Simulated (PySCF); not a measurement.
# SnH4: electronic structure in real space, part 3 of 4

Aim: take SnH4 and measure its response to a uniform field, compute its lowest excited states, see where an electron leaves and enters, localise its valence orbitals and analyse its density (charges, bond critical points, surface potential).

PySCF 2.14.0; Gaussian basis, gas phase. Earlier steps stand in the parts before.

### Step 7. Localised orbitals (B3LYP/def2-svpd)

Input file input.py:

```python
import numpy as np
from pyscf import gto, scf, dft, lo
from pyscf.data.elements import chemcore

def solve(mol, dm0=None, hcore=None):
    mf = (dft.UKS if mol.spin else dft.RKS)(mol, xc='b3lyp')
    mf.grids.level = 3
    mf = mf.density_fit(auxbasis='def2-universal-jkfit')
    mf.conv_tol, mf.max_cycle = 1e-8, 80
    if hcore is not None:
        mf.get_hcore = lambda *args: hcore
    mf.kernel(dm0)
    if not mf.converged:
        mf = mf.newton().run(mf.mo_coeff, mf.mo_occ, max_cycle=30)
    assert mf.converged, 'SCF not converged'
    return mf

mol = gto.M(atom='''
Sn    -0.00001     0.00000     0.00000
H     -0.94602    -1.24362    -0.49295
H     -0.94602     1.24363     0.49295
H      0.94620    -0.49301     1.24346
H      0.94620     0.49302    -1.24346
''', basis='def2-svpd', ecp={'Sn': 'def2-svpd'}, charge=0, spin=0, verbose=4)
mf = solve(mol)
occ_all = mf.mo_coeff[:, mf.mo_occ > 0]
occ = occ_all[:, chemcore(mol):]
bo = lo.Boys(mol, occ)
loc = bo.kernel()
for _ in range(5):
    new, stable = bo.stability(return_status=True)
    if stable:
        break
    loc = bo.kernel(new)
fock, s = mf.get_fock(), mf.get_ovlp()
ortho = lo.orth_ao(mol, 'meta_lowdin')
labels = mol.ao_labels(fmt=None)
vir = loc[:, :0]
both = np.hstack([loc, vir])
p = (ortho.T @ s @ both) ** 2
pop = np.array([p[[l[0] == a for l in labels]].sum(0) for a in range(mol.natm)])
spd = np.array([[p[[l[0] == a and l[2][-1] == k for l in labels]].sum(0) for k in 'spd'] for a in range(mol.natm)])
eps = np.einsum('pi,pq,qi->i', both, fock, both)
for i in np.argsort(eps):
    top = np.argsort(-pop[:, i])[:3]
    print('%3d %s %9.4f Eh ' % (i + 1, 'occ' if i < loc.shape[1] else 'vir', eps[i]), '  '.join('%s%d %.3f' % (mol.atom_symbol(a), a + 1, pop[a, i]) for a in top))
np.savez('result.npz', c=both, nocc=loc.shape[1], pop=pop, spd=spd, eps=eps, e=mf.e_tot)
```

Started as:

```sh
OMP_NUM_THREADS=1 python input.py
```

The log of the run:

```text
[ENV] PYSCF_TMPDIR <dir>
[ENV] PYSCF_MAX_MEMORY 1650
[INPUT] verbose = 4
[INPUT] num. atoms = 5
[INPUT] num. electrons = 26
[INPUT] charge = 0
[INPUT] spin (= nelec alpha-beta = 2S) = 0
[INPUT] symmetry False subgroup None
[INPUT] Mole.unit = angstrom
[INPUT] Symbol           X                Y                Z      unit          X                Y                Z       unit  Magmom
[INPUT]  1 Sn    -0.000010000000   0.000000000000   0.000000000000 AA   -0.000018897261   0.000000000000   0.000000000000 Bohr   0.0
[INPUT]  2 H     -0.946020000000  -1.243620000000  -0.492950000000 AA   -1.787718708361  -2.350101203032  -0.931540493104 Bohr   0.0
[INPUT]  3 H     -0.946020000000   1.243630000000   0.492950000000 AA   -1.787718708361   2.350120100293   0.931540493104 Bohr   0.0
[INPUT]  4 H      0.946200000000  -0.493010000000   1.243460000000 AA    1.788058859063  -0.931653876672   2.349798846852 Bohr   0.0
[INPUT]  5 H      0.946200000000   0.493020000000  -1.243460000000 AA    1.788058859063   0.931672773933  -2.349798846852 Bohr   0.0

nuclear repulsion = 29.6082245834535
number of shells = 28
number of NR pGTOs = 107
number of NR cGTOs = 64
basis = def2-svpd
ecp = {'Sn': 'def2-svpd'}

******** <class 'pyscf.df.df_jk.DFRKS'> ********
method = DFRKS
initial guess = minao
damping factor = 0
level_shift factor = 0
DIIS = <class 'pyscf.scf.diis.CDIIS'>
diis_start_cycle = 1
diis_space = 8
diis_damp = 0
SCF conv_tol = 1e-08
SCF conv_tol_grad = None
SCF max_cycles = 80
direct_scf = False
XC library pyscf.dft.libxc version 7.0.0
    S. Lehtola, C. Steigemann, M. J.T. Oliveira, and M. A.L. Marques.,  SoftwareX 7, 1–5 (2018)
XC functionals = b3lyp
    P. J. Stephens, F. J. Devlin, C. F. Chabalowski, and M. J. Frisch.,  J. Phys. Chem. 98, 11623 (1994)
radial grids:
    Treutler-Ahlrichs [JCP 102, 346 (1995); DOI:10.1063/1.469408] (M4) radial grids

becke partition: Becke, JCP 88, 2547 (1988); DOI:10.1063/1.454033
pruning grids: <function nwchem_prune at 0x7b5ded66f600>
grids dens level: 3
symmetrized grids: False
atomic radii adjust function: <function treutler_atomic_radii_adjust at 0x7b5ded66fba0>
small_rho_cutoff = 0
Set gradient conv threshold to 0.0001
Initial guess from minao.
tot grids = 61192
******** <class 'pyscf.df.df.DF'> ********
auxbasis = def2-universal-jkfit
init E= -193.371347127303
  HOMO = -0.934017668064642  LUMO = -0.507850317814381  gap/eV = 11.59660
cycle= 1 E= -215.556209614541  delta_E= -22.2  |g|=  2.4  |ddm|= 7.89
  HOMO = -0.151741632571076  LUMO = 0.0452806944327495  gap/eV = 5.36125
cycle= 2 E= -215.461460556309  delta_E= 0.0947  |g|=  2.8  |ddm|= 7.56
  HOMO = -0.323998304046794  LUMO = -0.00257109856098214  gap/eV = 8.74648
cycle= 3 E= -216.727788370352  delta_E= -1.27  |g|= 0.0573  |ddm|= 2.25
  HOMO = -0.334459497165547  LUMO = -0.00612378219005372  gap/eV = 8.93447
cycle= 4 E= -216.728443148107  delta_E= -0.000655  |g|= 0.0251  |ddm|= 0.0952
  HOMO = -0.333007901884511  LUMO = -0.0051599336352961  gap/eV = 8.92120
cycle= 5 E= -216.728674068179  delta_E= -0.000231  |g|= 0.000404  |ddm|= 0.0523
  HOMO = -0.332991645173402  LUMO = -0.00512308918838311  gap/eV = 8.92176
cycle= 6 E= -216.728674128145  delta_E= -6e-08  |g|= 2.93e-05  |ddm|= 0.00134
  HOMO = -0.332970891507894  LUMO = -0.00511360332706889  gap/eV = 8.92145
cycle= 7 E= -216.728674128499  delta_E= -3.54e-10  |g|= 6.76e-06  |ddm|= 8.62e-05
  HOMO = -0.332974125217877  LUMO = -0.00511485842521431  gap/eV = 8.92151
Extra cycle  E= -216.728674128509  delta_E= -9.72e-12  |g|= 5.83e-06  |ddm|= 1.97e-05
converged SCF energy = -216.728674128509

******** <class 'pyscf.lo.boys.Boys'> ********
conv_tol = 1e-06
conv_tol_grad = None
max_cycle = 100
max_stepsize = 0.05
max_iters = 20
kf_interval = 5
kf_trust_region = 5
ah_start_tol = 1000000000.0
ah_start_cycle = 1
ah_level_shift = 0
ah_conv_tol = 1e-12
ah_lindep = 1e-14
ah_max_cycle = 40
ah_trust_region = 3
init_guess = atomic
algorithm = ciah
Set conv_tol_grad to 0.000316228
Init f(x)= 24.595111668264  |g|= 3.11784
macro= 1  f(x)= 24.376268247093  delta_f= -0.218843  |g|= 0.163485  3 KF 10 Hx
macro= 2  f(x)= 24.372133130305  delta_f= -0.00413512  |g|= 0.165663  4 KF 23 Hx
macro= 3  f(x)= 24.371035160737  delta_f= -0.00109797  |g|= 0.0991787  3 KF 17 Hx
macro= 4  f(x)= 24.370996029208  delta_f= -3.91315e-05  |g|= 0.000945761  2 KF 10 Hx
macro= 5  f(x)= 24.3709960344  delta_f= 5.19184e-09  |g|= 0.000156714  1 KF 7 Hx
macro X = 5  f(x)= 24.3709960344  |g|= 0.000156714  10 intor 13 KF 67 Hx
stability: lowest eigs of H = [-0.01390314 -0.01389442 -0.00530667]
Boys wavefunction has an internal instability

******** <class 'pyscf.lo.boys.Boys'> ********
conv_tol = 1e-06
conv_tol_grad = None
max_cycle = 100
max_stepsize = 0.05
max_iters = 20
kf_interval = 5
kf_trust_region = 5
ah_start_tol = 1000000000.0
ah_start_cycle = 1
ah_level_shift = 0
ah_conv_tol = 1e-12
ah_lindep = 1e-14
ah_max_cycle = 40
ah_trust_region = 3
init_guess = atomic
algorithm = ciah
Set conv_tol_grad to 0.000316228
Init f(x)= 24.371144096081  |g|= 0.0912417
macro= 1  f(x)= 24.369870673248  delta_f= -0.00127342  |g|= 0.00602478  3 KF 9 Hx
macro= 2  f(x)= 24.369767842619  delta_f= -0.000102831  |g|= 0.00346594  3 KF 10 Hx
macro= 3  f(x)= 24.369760296636  delta_f= -7.54598e-06  |g|= 0.000587814  1 KF 4 Hx
macro= 4  f(x)= 24.369740510644  delta_f= -1.9786e-05  |g|= 0.00801103  5 KF 25 Hx
macro= 5  f(x)= 24.370133812563  delta_f= 0.000393302  |g|= 0.013829  4 KF 19 Hx
macro= 6  f(x)= 24.369690599536  delta_f= -0.000443213  |g|= 0.0247803  4 KF 27 Hx
macro= 7  f(x)= 24.369280695021  delta_f= -0.000409905  |g|= 0.0238177  4 KF 21 Hx
macro= 8  f(x)= 24.369290967423  delta_f= 1.02724e-05  |g|= 0.00822093  3 KF 12 Hx
macro= 9  f(x)= 24.369167410997  delta_f= -0.000123556  |g|= 0.00865689  5 KF 25 Hx
macro= 10  f(x)= 24.369079677655  delta_f= -8.77333e-05  |g|= 0.00907736  4 KF 16 Hx
macro= 11  f(x)= 24.369053671381  delta_f= -2.60063e-05  |g|= 0.0040113  2 KF 7 Hx
macro= 12  f(x)= 24.369040522978  delta_f= -1.31484e-05  |g|= 0.000526159  3 KF 13 Hx
macro= 13  f(x)= 24.369039814516  delta_f= -7.08462e-07  |g|= 0.000645351  1 KF 8 Hx
macro= 14  f(x)= 24.369039814501  delta_f= -1.49853e-11  |g|= 4.87474e-05  1 KF 1 Hx
macro X = 14  f(x)= 24.369039814501  |g|= 4.87474e-05  28 intor 43 KF 197 Hx
stability: lowest eigs of H = [0.00066221 0.00122775 0.00127252]
Boys wavefunction is stable in the internal stability analysis
  4 occ   -1.0137 Eh  Sn1 0.989  H5 0.004  H3 0.004
  3 occ   -1.0098 Eh  Sn1 0.985  H2 0.007  H3 0.004
  5 occ   -1.0098 Eh  Sn1 0.985  H2 0.004  H5 0.004
  2 occ   -1.0042 Eh  Sn1 0.981  H5 0.006  H3 0.005
  1 occ   -1.0042 Eh  Sn1 0.978  H4 0.009  H3 0.006
  8 occ   -0.4000 Eh  H3 0.750  Sn1 0.206  H4 0.015
  9 occ   -0.4000 Eh  H5 0.754  Sn1 0.203  H2 0.015
  6 occ   -0.3999 Eh  H2 0.750  Sn1 0.206  H5 0.015
  7 occ   -0.3998 Eh  H4 0.754  Sn1 0.203  H3 0.015
```

Run time: 4.2 s. Hardware: 1 thread of Intel Xeon Platinum 8259CL at 2.50GHz (Skylake/Cascade Lake), shared host; peak memory 0.28 GiB.

(Continued in part 4 of 4.)
